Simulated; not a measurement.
**GeH₁₄N₂Si₄: single points with varied inputs**

How do the results and run time of GeH₁₄N₂Si₄ respond when the settings are drawn wide?

The runs use an electronic-structure code, Gaussian basis; the settings change from run to run.

### 1 The molecule

The structure was relaxed beforehand with PBE0-D4 in a triple-zeta def2 set.

SMILES `[SiH3][N]([SiH3])[GeH2][N]([SiH3])[SiH3]`, 21 atoms, charge 0, spin multiplicity 1.

Atoms are counted from 1 here; the program's logs count them from 0.

Bond lengths: Si1–N2 1.731 Å, Si1–H8 1.487 Å, Si1–H9 1.487 Å, Si1–H10 1.489 Å, N2–Si3 1.734 Å, N2–Ge4 1.845 Å, Si3–H11 1.488 Å, Si3–H12 1.487 Å, Si3–H13 1.487 Å, Ge4–N5 1.845 Å, Ge4–H14 1.537 Å, Ge4–H15 1.537 Å, N5–Si6 1.731 Å, N5–Si7 1.734 Å, Si6–H16 1.487 Å, Si6–H17 1.489 Å, Si6–H18 1.487 Å, Si7–H19 1.487 Å and more. Angles: N2–Si1–H8 110.8°, N2–Si1–H9 107.8°, N2–Si1–H10 112.2°, H8–Si1–H9 109.6°, H8–Si1–H10 107.8°, H9–Si1–H10 108.7°, Si1–N2–Si3 121.1°, Si1–N2–Ge4 120.5°, Si3–N2–Ge4 118.4°, N2–Si3–H11 112.2°, N2–Si3–H12 110.4°, N2–Si3–H13 108.0°, H11–Si3–H12 108.1°, H11–Si3–H13 108.6°, H12–Si3–H13 109.4°, N2–Ge4–N5 108.1°, N2–Ge4–H14 111.2°, N2–Ge4–H15 106.5° and more.

As a file:

```mol
GeH14N2Si4
  3D, bonds by distance, orders not assigned

 21 20  0  0  0  0  0  0  0  0999 V2000
    1.5954   -2.1575   -1.2676 Si  0  0
    0.3827   -0.9297   -1.1293 N   0  0
    0.3516    0.4231   -2.2134 Si  0  0
   -0.8695   -0.9994    0.2233 Ge  0  0
   -0.7246    0.5477    1.2181 N   0  0
   -2.0830    1.6074    1.3869 Si  0  0
    0.8103    0.9369    1.9238 Si  0  0
    2.2003   -2.4523    0.0583 H   0  0
    2.6458   -1.6584   -2.1949 H   0  0
    1.0467   -3.4308   -1.8100 H   0  0
    1.4139    1.4172   -1.9028 H   0  0
    0.5401   -0.0316   -3.6167 H   0  0
   -0.9733    1.0865   -2.0826 H   0  0
   -2.2991   -1.0191   -0.3419 H   0  0
   -0.5317   -2.2387    1.0676 H   0  0
   -1.5953    2.8782    1.9866 H   0  0
   -3.1340    1.0328    2.2709 H   0  0
   -2.7060    1.8879    0.0661 H   0  0
    1.6546   -0.2872    1.8874 H   0  0
    0.6402    1.3767    3.3342 H   0  0
    1.5106    2.0205    1.1833 H   0  0
  1  2  8  0
  2  3  8  0
  2  4  8  0
  4  5  8  0
  5  6  8  0
  5  7  8  0
  1  8  8  0
  1  9  8  0
  1 10  8  0
  3 11  8  0
  3 12  8  0
  3 13  8  0
  4 14  8  0
  4 15  8  0
  6 16  8  0
  6 17  8  0
  6 18  8  0
  7 19  8  0
  7 20  8  0
  7 21  8  0
M  END
```

### 2 PBE/def2-mTZVPP

Set apart from the defaults: charge +1, multiplicity 2, atoms shaken by 0.08 Å.

in.yaml

```yaml
crystal:
  periodic: [false, false, false]
  atoms:
    - {symbol: Si, position_ang: [1.704358, -2.190933, -1.042669]}
    - {symbol: N, position_ang: [0.524798, -0.903566, -1.091944]}
    - {symbol: Si, position_ang: [0.339727, 0.446395, -2.315299]}
    - {symbol: Ge, position_ang: [-0.907176, -1.121603, 0.136150]}
    - {symbol: N, position_ang: [-0.752589, 0.573450, 1.167059]}
    - {symbol: Si, position_ang: [-2.082789, 1.506323, 1.537927]}
    - {symbol: Si, position_ang: [0.674068, 0.999575, 1.841886]}
    - {symbol: H, position_ang: [2.242542, -2.471342, 0.150939]}
    - {symbol: H, position_ang: [2.634211, -1.700820, -2.065966]}
    - {symbol: H, position_ang: [1.057984, -3.397434, -1.827103]}
    - {symbol: H, position_ang: [1.472706, 1.411392, -1.834264]}
    - {symbol: H, position_ang: [0.605226, 0.046214, -3.591717]}
    - {symbol: H, position_ang: [-0.930468, 1.208315, -2.003662]}
    - {symbol: H, position_ang: [-2.494908, -1.003177, -0.307751]}
    - {symbol: H, position_ang: [-0.463018, -2.211188, 1.120151]}
    - {symbol: H, position_ang: [-1.642449, 2.794619, 1.982862]}
    - {symbol: H, position_ang: [-3.116585, 0.953986, 2.331625]}
    - {symbol: H, position_ang: [-2.619081, 1.677445, 0.009582]}
    - {symbol: H, position_ang: [1.604412, -0.222819, 1.908953]}
    - {symbol: H, position_ang: [0.634020, 1.502829, 3.295957]}
    - {symbol: H, position_ang: [1.418318, 2.084187, 1.131711]}
basis:
  gaussian: {orbitals: def2-mTZVPP}
total_charge: 1
magnetization: {spin_polarized: true, initial_magnetization: 1}
hamiltonian: {xc: {name: PBE}}
```

Started as:

```console
dft run in.yaml --threads 4 --pin off --events-out ev --progress --plain --max-ram 46080MiB --backend cpu
```

The log of the run:

```text
Functional definition: PBE
  name "PBE"
  cite "Perdew, Burke & Ernzerhof, Phys. Rev. Lett. 77, 3865 (1996) doi:10.1103/PhysRevLett.77.3865"
  parent pbe
  parameter kappa = 0.804
  parameter beta = 0.06672455060314922
  exchange = pbe_x(kappa = kappa, mu = beta*pi^2/3)
  correlation = pbe_c(beta = beta)
2439 factors; their error is unknown
mean field evaluation 1: about -91165.0792 eV, gradient 9.4e1 eV
mean field evaluation 2: about -90908.9742 eV, gradient 1.9e2 eV
mean field evaluation 4: about -91195.9547 eV, gradient 2.8e1 eV
mean field evaluation 8: about -91200.0357 eV, gradient 1.0e1 eV
mean field evaluation 16: about -91200.9749 eV, gradient 3.7e0 eV
mean field evaluation 32: about -91200.8932 eV, gradient 1.9e-1 eV
mean field -91201.03570819 eV, -3351.5762439937 hartree, gradient 1.8e-5 eV, S^2 0.752855; 4 other end points of the search recorded, 0 dependent functions left out
reference -91201.03577405 eV, -3351.5762464139 hartree; 58, 57 occupied and 204, 205 virtual orbitals, 2439 factors
Total energy: -91201.03577405 eV, -3351.5762464139 hartree
```

Wall time 17 s (4 threads of AMD EPYC 7R13, shared host); peak memory 0.78 GiB.

⟨S²⟩ 0.753.

### 3 BHLYP/def2-SVPD

This run has charge +1, multiplicity 2, a grid of angular degree 47.

in.yaml

```yaml
crystal:
  periodic: [false, false, false]
  atoms:
    - {symbol: Si, position_ang: [1.595359, -2.157472, -1.267641]}
    - {symbol: N, position_ang: [0.382733, -0.929677, -1.129333]}
    - {symbol: Si, position_ang: [0.351555, 0.423124, -2.213358]}
    - {symbol: Ge, position_ang: [-0.869512, -0.999394, 0.223339]}
    - {symbol: N, position_ang: [-0.724635, 0.547679, 1.218057]}
    - {symbol: Si, position_ang: [-2.083037, 1.607448, 1.386915]}
    - {symbol: Si, position_ang: [0.810287, 0.936863, 1.923798]}
    - {symbol: H, position_ang: [2.200338, -2.452306, 0.058250]}
    - {symbol: H, position_ang: [2.645827, -1.658387, -2.194912]}
    - {symbol: H, position_ang: [1.046724, -3.430753, -1.810011]}
    - {symbol: H, position_ang: [1.413865, 1.417246, -1.902813]}
    - {symbol: H, position_ang: [0.540060, -0.031596, -3.616691]}
    - {symbol: H, position_ang: [-0.973325, 1.086547, -2.082643]}
    - {symbol: H, position_ang: [-2.299101, -1.019138, -0.341930]}
    - {symbol: H, position_ang: [-0.531737, -2.238723, 1.067614]}
    - {symbol: H, position_ang: [-1.595298, 2.878242, 1.986573]}
    - {symbol: H, position_ang: [-3.133999, 1.032809, 2.270936]}
    - {symbol: H, position_ang: [-2.706027, 1.887941, 0.066137]}
    - {symbol: H, position_ang: [1.654625, -0.287204, 1.887397]}
    - {symbol: H, position_ang: [0.640240, 1.376742, 3.334164]}
    - {symbol: H, position_ang: [1.510558, 2.020509, 1.183251]}
basis:
  gaussian: {orbitals: def2-SVPD, final_grid: {core_spheres: 20, valence_spheres: 16, degree: 47}}
total_charge: 1
magnetization: {spin_polarized: true, initial_magnetization: 1}
hamiltonian: {xc: {name: BHLYP}}
output: {forces: true}
```

Started as:

```console
dft run in.yaml --threads 4 --pin off --events-out ev --progress --plain --max-ram 46080MiB --backend cuda --devices 0, --max-vram 37GiB
```

The log of the run:

```text
Functional definition: BHLYP
  name "BHLYP"
  cite "Becke, J. Chem. Phys. 98, 1372 (1993) doi:10.1063/1.464304"
  cite "Becke, Phys. Rev. A 38, 3098 (1988) doi:10.1103/PhysRevA.38.3098"
  cite "Lee, Yang & Parr, Phys. Rev. B 37, 785 (1988) doi:10.1103/PhysRevB.37.785"
  parameter a = 0.5
  exchange = (1 - a)*b88_x + a*exact_x
  correlation = lyp_c
2783 factors; integrals over basis functions are off by at most 1.1e-3 eV
mean field evaluation 1: about -91196.1511 eV, gradient 5.4e1 eV
mean field evaluation 2: about -91182.2013 eV, gradient 7.5e1 eV
mean field evaluation 4: about -91208.5711 eV, gradient 2.9e0 eV
mean field evaluation 8: about -91208.6798 eV, gradient 1.1e0 eV
mean field evaluation 16: about -91208.6979 eV, gradient 5.2e-3 eV
mean field evaluation 32: about -91208.7128 eV, gradient 1.9e-5 eV
mean field -91208.71311005 eV, -3351.8583833082 hartree, gradient 4.1e-6 eV, S^2 0.764411; 4 other end points of the search recorded, 0 dependent functions left out
the calculation of the forces begins
reference -91208.71339641 eV, -3351.8583938315 hartree; 58, 57 occupied and 228, 229 virtual orbitals, 2783 factors
Total energy: -91208.71339641 eV, -3351.8583938315 hartree
Atom 0 at     1.595359    -2.157472    -1.267641 Å, force     2.618864    -1.832550    -0.337392 eV/Å
Atom 1 at     0.382733    -0.929677    -1.129333 Å, force    -0.300102    -0.006371     0.095014 eV/Å
Atom 2 at     0.351555     0.423124    -2.213358 Å, force    -0.511160     2.408986    -1.897895 eV/Å
Atom 3 at    -0.869512    -0.999394     0.223339 Å, force    -1.946282    -0.257152     2.206356 eV/Å
Atom 4 at    -0.724635     0.547679     1.218057 Å, force     0.415690    -1.245551    -1.009502 eV/Å
Atom 5 at    -2.083037     1.607448     1.386915 Å, force    -1.313018     1.242845     0.253124 eV/Å
Atom 6 at     0.810287     0.936863     1.923798 Å, force     1.168340     0.490224     0.937233 eV/Å
Atom 7 at     2.200338    -2.452306     0.058250 Å, force    -0.338555     0.243257    -0.067333 eV/Å
Atom 8 at     2.645827    -1.658387    -2.194912 Å, force    -0.319746     0.078677     0.124978 eV/Å
Atom 9 at     1.046724    -3.430753    -1.810011 Å, force    -0.409909     0.325004     0.074495 eV/Å
Atom 10 at     1.413865     1.417246    -1.902813 Å, force     0.055696    -0.379539     0.263610 eV/Å
Atom 11 at     0.540060    -0.031596    -3.616691 Å, force     0.073084    -0.300399     0.326188 eV/Å
Atom 12 at    -0.973325     1.086547    -2.082643 Å, force     0.217372    -0.268896     0.159202 eV/Å
Atom 13 at    -2.299101    -1.019138    -0.341930 Å, force     0.408358    -0.046906    -0.233292 eV/Å
Atom 14 at    -0.531737    -2.238723     1.067614 Å, force     0.108172     0.220644    -0.299810 eV/Å
Atom 15 at    -1.595298     2.878242     1.986573 Å, force     0.051391    -0.226418    -0.108633 eV/Å
Atom 16 at    -3.133999     1.032809     2.270936 Å, force     0.231597    -0.115253    -0.128443 eV/Å
Atom 17 at    -2.706027     1.887941     0.066137 Å, force     0.167820    -0.123546     0.075271 eV/Å
Atom 18 at     1.654625    -0.287204     1.887397 Å, force    -0.143163     0.029811    -0.148691 eV/Å
Atom 19 at     0.640240     1.376742     3.334164 Å, force    -0.089096    -0.090412    -0.233043 eV/Å
Atom 20 at     1.510558     2.020509     1.183251 Å, force    -0.145354    -0.146456    -0.051440 eV/Å
Dipole moment:     0.309308    -0.428583    -0.650801 e Å
```

Wall time 17 s (1 × H100 (card shared with other runs) with 4 threads of AMD EPYC 7R13, shared host); peak host memory 1.2 GiB.

Largest force 3.214 eV/Å, ⟨S²⟩ 0.764.

### 4 wB97X/6-31G

Set apart from the defaults: finite nuclei.

Changes to in.yaml since step 3:

```diff
@@ -25,6 +25,3 @@
 basis:
-  gaussian: {orbitals: def2-SVPD, final_grid: {core_spheres: 20, valence_spheres: 16, degree: 47}}
-total_charge: 1
-magnetization: {spin_polarized: true, initial_magnetization: 1}
-hamiltonian: {xc: {name: BHLYP}}
-output: {forces: true}
+  gaussian: {orbitals: 6-31G, nuclear_model: gaussian}
+hamiltonian: {xc: {name: wB97X}}
```

Started as:

```console
dft run in.yaml --threads 4 --pin off --events-out ev --progress --plain --max-ram 46080MiB --backend cpu
```

The log of the run:

```text
Functional definition: wB97X
  name "wB97X"
  cite "Chai & Head-Gordon, J. Chem. Phys. 128, 084106 (2008) doi:10.1063/1.2834918"
  cite "Becke, J. Chem. Phys. 107, 8554 (1997) doi:10.1063/1.475007"
  parameter omega = 0.3/bohr
  parameter cx = 0.157706
  parameter cx1 = 0.726479
  parameter cx2 = 1.04760
  parameter cx3 = -5.70635
  parameter cx4 = 13.2794
  parameter css1 = -4.33879
  parameter css2 = 18.2308
  parameter css3 = -31.7430
  parameter css4 = 17.2901
  parameter cos1 = 2.37031
  parameter cos2 = -11.3995
  parameter cos3 = 6.58405
  parameter cos4 = -3.78132
  # The coefficients of nought are those of the uniform gas.
  exchange = spin_sum(e_x_unif_sr(omega)*poly(b97_u_x, 1 - cx, cx1, cx2, cx3, cx4)) + cx*exact_x_sr(omega)
      + exact_x_lr(omega)
  correlation = spin_sum(e_c_pw_same_spin*poly(b97_u_same, 1, css1, css2, css3, css4))
      + integral(e_c_pw_opposite_spin*poly(b97_u_opposite, 1, cos1, cos2, cos3, cos4))
1524 factors; integrals over basis functions are off by at most 3.9e-4 eV
577 factors; integrals over basis functions are off by at most 2.9e-6 eV
mean field evaluation 1: about -91212.6481 eV, gradient 6.6e1 eV
mean field evaluation 2: about -91210.0613 eV, gradient 7.3e1 eV
mean field evaluation 4: about -91221.4506 eV, gradient 1.2e0 eV
mean field evaluation 8: about -91221.6332 eV, gradient 1.3e-2 eV
mean field evaluation 16: about -91221.6332 eV, gradient 1.6e-5 eV
mean field -91221.63323846 eV, -3352.3331892695 hartree, gradient 1.6e-5 eV, S^2 0.000000; 0 other end points of the search recorded, 0 dependent functions left out
reference -91221.63319234 eV, -3352.3331875747 hartree; 58, 58 occupied and 69, 69 virtual orbitals, 1524 factors
Total energy: -91221.63319234 eV, -3352.3331875747 hartree
```

Wall time 6.5 s (4 threads of AMD EPYC 7R13, shared host); peak memory 0.71 GiB.

### 5 PBE0-DH/aug-pcseg-2

Options: unrestricted orbitals, relativity set to none, the search for lower states set to off.

Changes to in.yaml since step 4:

```diff
@@ -25,3 +25,6 @@
 basis:
-  gaussian: {orbitals: 6-31G, nuclear_model: gaussian}
-hamiltonian: {xc: {name: wB97X}}
+  gaussian: {orbitals: aug-pcseg-2}
+magnetization: {spin_polarized: true, initial_magnetization: 0}
+hamiltonian: {xc: {name: PBE0-DH}, pseudopotentials: {relativity: none}}
+scf: {lower_state_search: off}
+output: {forces: true}
```

Started as:

```console
dft run in.yaml --threads 4 --pin off --events-out ev --progress --plain --max-ram 46080MiB --backend cuda --devices 0, --max-vram 37GiB
```

The log of the run:

```text
Functional definition: PBE0-DH
  name "PBE0-DH"
  cite "Brémond & Adamo, J. Chem. Phys. 135, 024106 (2011) doi:10.1063/1.3604569"
  cite "Perdew, Burke & Ernzerhof, Phys. Rev. Lett. 77, 3865 (1996) doi:10.1103/PhysRevLett.77.3865"
  parameter a = 1/2
  parameter c = 1/8
  exchange = (1 - a)*pbe_x + a*exact_x
  correlation = (1 - c)*pbe_c + c*(mp2_os + mp2_ss)
these checks for a lower state are left out or cut short: starts, cluster_reference, orbital_swaps, neighbouring_geometries, increment
4099 factors; integrals over basis functions are off by at most 1.0e-3 eV
mean field evaluation 1: about -91198.4832 eV, gradient 5.2e1 eV
mean field evaluation 2: about -91198.6556 eV, gradient 5.2e1 eV
mean field evaluation 4: about -91208.9545 eV, gradient 5.1e0 eV
mean field evaluation 8: about -91209.0915 eV, gradient 3.3e-1 eV
mean field evaluation 16: about -91209.0918 eV, gradient 1.5e-4 eV
mean field -91209.09182559 eV, -3351.8723008475 hartree, gradient 6.6e-6 eV, S^2 0.000000; 0 other end points of the search recorded, 0 dependent functions left out
31 core orbitals not correlated: weight in the atoms' cores, before any rotation towards them, 1.000 or more for the frozen orbitals, at most 0.000 for the correlated occupied ones
reference -91209.09187323 eV, -3351.8723025982 hartree; 27, 27 occupied and 615, 615 virtual orbitals, 4099 factors
second order -38.66432051 eV of doubles, -0.00000000 eV of singles
the calculation of the forces begins
Total energy: -91213.92491329 eV, -3352.0499135446 hartree
Atom 0 at     1.595359    -2.157472    -1.267641 Å, force    -0.001820     0.000760    -0.007066 eV/Å
Atom 1 at     0.382733    -0.929677    -1.129333 Å, force    -0.039251    -0.007185     0.041885 eV/Å
Atom 2 at     0.351555     0.423124    -2.213358 Å, force    -0.000397    -0.019645    -0.011880 eV/Å
Atom 3 at    -0.869512    -0.999394     0.223339 Å, force     0.060975     0.071290    -0.014707 eV/Å
Atom 4 at    -0.724635     0.547679     1.218057 Å, force    -0.008853    -0.050501    -0.031366 eV/Å
Atom 5 at    -2.083037     1.607448     1.386915 Å, force     0.001055    -0.000044     0.009152 eV/Å
Atom 6 at     0.810287     0.936863     1.923798 Å, force    -0.015873     0.000360     0.015760 eV/Å
Atom 7 at     2.200338    -2.452306     0.058250 Å, force    -0.046119     0.020334    -0.095681 eV/Å
Atom 8 at     2.645827    -1.658387    -2.194912 Å, force    -0.075513    -0.033437     0.062144 eV/Å
Atom 9 at     1.046724    -3.430753    -1.810011 Å, force     0.037680     0.092440     0.040827 eV/Å
Atom 10 at     1.413865     1.417246    -1.902813 Å, force    -0.072951    -0.072055    -0.024752 eV/Å
Atom 11 at     0.540060    -0.031596    -3.616691 Å, force    -0.011037     0.032241     0.101908 eV/Å
Atom 12 at    -0.973325     1.086547    -2.082643 Å, force     0.090569    -0.048161    -0.006330 eV/Å
Atom 13 at    -2.299101    -1.019138    -0.341930 Å, force     0.128287    -0.002738     0.053607 eV/Å
Atom 14 at    -0.531737    -2.238723     1.067614 Å, force    -0.035134     0.109927    -0.077834 eV/Å
Atom 15 at    -1.595298     2.878242     1.986573 Å, force    -0.031746    -0.090220    -0.040489 eV/Å
Atom 16 at    -3.133999     1.032809     2.270936 Å, force     0.076483     0.039866    -0.064964 eV/Å
Atom 17 at    -2.706027     1.887941     0.066137 Å, force     0.044329    -0.022211     0.095732 eV/Å
Atom 18 at     1.654625    -0.287204     1.887397 Å, force    -0.060739     0.082079     0.001368 eV/Å
Atom 19 at     0.640240     1.376742     3.334164 Å, force     0.010831    -0.029538    -0.102393 eV/Å
Atom 20 at     1.510558     2.020509     1.183251 Å, force    -0.050774    -0.073565     0.055078 eV/Å
Dipole moment:    -0.100486    -0.116359     0.026106 e Å
Checks for a lower state left out: starts, cluster_reference, orbital_swaps, neighbouring_geometries, increment
```

It took 25 s on 1 × H100 (card shared with other runs) with 4 threads of AMD EPYC 7R13, shared host; peak host memory 11 GiB.

Largest force 0.139 eV/Å, dipole 0.75 D, ⟨S²⟩ 0.000.

### 6 wPBEh/def2-TZVPD

This run has atoms shaken by 0.08 Å, density fitting with def2-universal-jkfit, the search for lower states set to full.

in.yaml

```yaml
crystal:
  periodic: [false, false, false]
  atoms:
    - {symbol: Si, position_ang: [1.634790, -2.130349, -1.282048]}
    - {symbol: N, position_ang: [0.377023, -0.964301, -1.182101]}
    - {symbol: Si, position_ang: [0.395630, 0.504972, -2.200745]}
    - {symbol: Ge, position_ang: [-0.770321, -0.911591, 0.213137]}
    - {symbol: N, position_ang: [-0.781168, 0.720167, 1.325320]}
    - {symbol: Si, position_ang: [-2.033568, 1.625815, 1.394793]}
    - {symbol: Si, position_ang: [0.886167, 1.119138, 1.822202]}
    - {symbol: H, position_ang: [2.012504, -2.411472, 0.037913]}
    - {symbol: H, position_ang: [2.467046, -1.755682, -2.240976]}
    - {symbol: H, position_ang: [1.015633, -3.387153, -1.749530]}
    - {symbol: H, position_ang: [1.262383, 1.390509, -1.806342]}
    - {symbol: H, position_ang: [0.575700, -0.056742, -3.650229]}
    - {symbol: H, position_ang: [-0.989097, 0.976284, -1.975522]}
    - {symbol: H, position_ang: [-2.386229, -0.976898, -0.329363]}
    - {symbol: H, position_ang: [-0.468121, -2.102508, 1.102320]}
    - {symbol: H, position_ang: [-1.562812, 2.900213, 1.961531]}
    - {symbol: H, position_ang: [-3.156060, 0.935423, 2.354278]}
    - {symbol: H, position_ang: [-2.632709, 1.905403, 0.101801]}
    - {symbol: H, position_ang: [1.647071, -0.253980, 1.873146]}
    - {symbol: H, position_ang: [0.655901, 1.270566, 3.371970]}
    - {symbol: H, position_ang: [1.577395, 1.986721, 1.202785]}
basis:
  gaussian: {orbitals: def2-TZVPD, fitting: {mean_field: def2-universal-jkfit}}
hamiltonian: {xc: {name: wPBEh}}
scf: {lower_state_search: full}
```

Launched as before.

The log of the run:

```text
Functional definition: wPBEh
  name "wPBEh"
  cite "Heyd, Scuseria & Ernzerhof, J. Chem. Phys. 118, 8207 (2003) doi:10.1063/1.1564060"
  cite "Krukau, Vydrov, Izmaylov & Scuseria, J. Chem. Phys. 125, 224106 (2006) doi:10.1063/1.2404663"
  cite "Heyd & Scuseria, J. Chem. Phys. 120, 7274 (2004) doi:10.1063/1.1668634"
  cite "Ernzerhof & Perdew, J. Chem. Phys. 109, 3313 (1998) doi:10.1063/1.476928"
  cite "Perdew, Burke & Ernzerhof, Phys. Rev. Lett. 77, 3865 (1996) doi:10.1103/PhysRevLett.77.3865"
  parent pbe
  parameter a = 0.25
  parameter omega = 0.11/bohr
  exchange = wpbe_x - a*pbe_x_sr(omega) + a*exact_x_sr(omega)
  correlation = pbe_c
1184 factors; integrals over basis functions are off by at most 7.1e-1 eV
1184 factors; integrals over basis functions are off by at most 1.9e-7 eV
mean field evaluation 1: about -91200.9986 eV, gradient 9.1e1 eV
mean field evaluation 2: about -91200.9941 eV, gradient 9.0e1 eV
mean field evaluation 4: about -91215.1968 eV, gradient 1.8e1 eV
mean field evaluation 8: about -91216.1093 eV, gradient 2.1e-1 eV
mean field evaluation 16: about -91216.1127 eV, gradient 1.4e-4 eV
mean field -91216.11274924 eV, -3352.1303150327 hartree, gradient 4.9e-5 eV, S^2 0.000000; 0 other end points of the search recorded, 0 dependent functions left out
reference -91216.11282518 eV, -3352.1303178233 hartree; 58, 58 occupied and 368, 368 virtual orbitals, 1184 factors
Total energy: -91216.11282518 eV, -3352.1303178233 hartree
```

It took 2.1 s on 1 × H100 (card shared with other runs) with 4 threads of AMD EPYC 7R13, shared host; peak host memory 0.88 GiB.

[end of part 1 of 2]
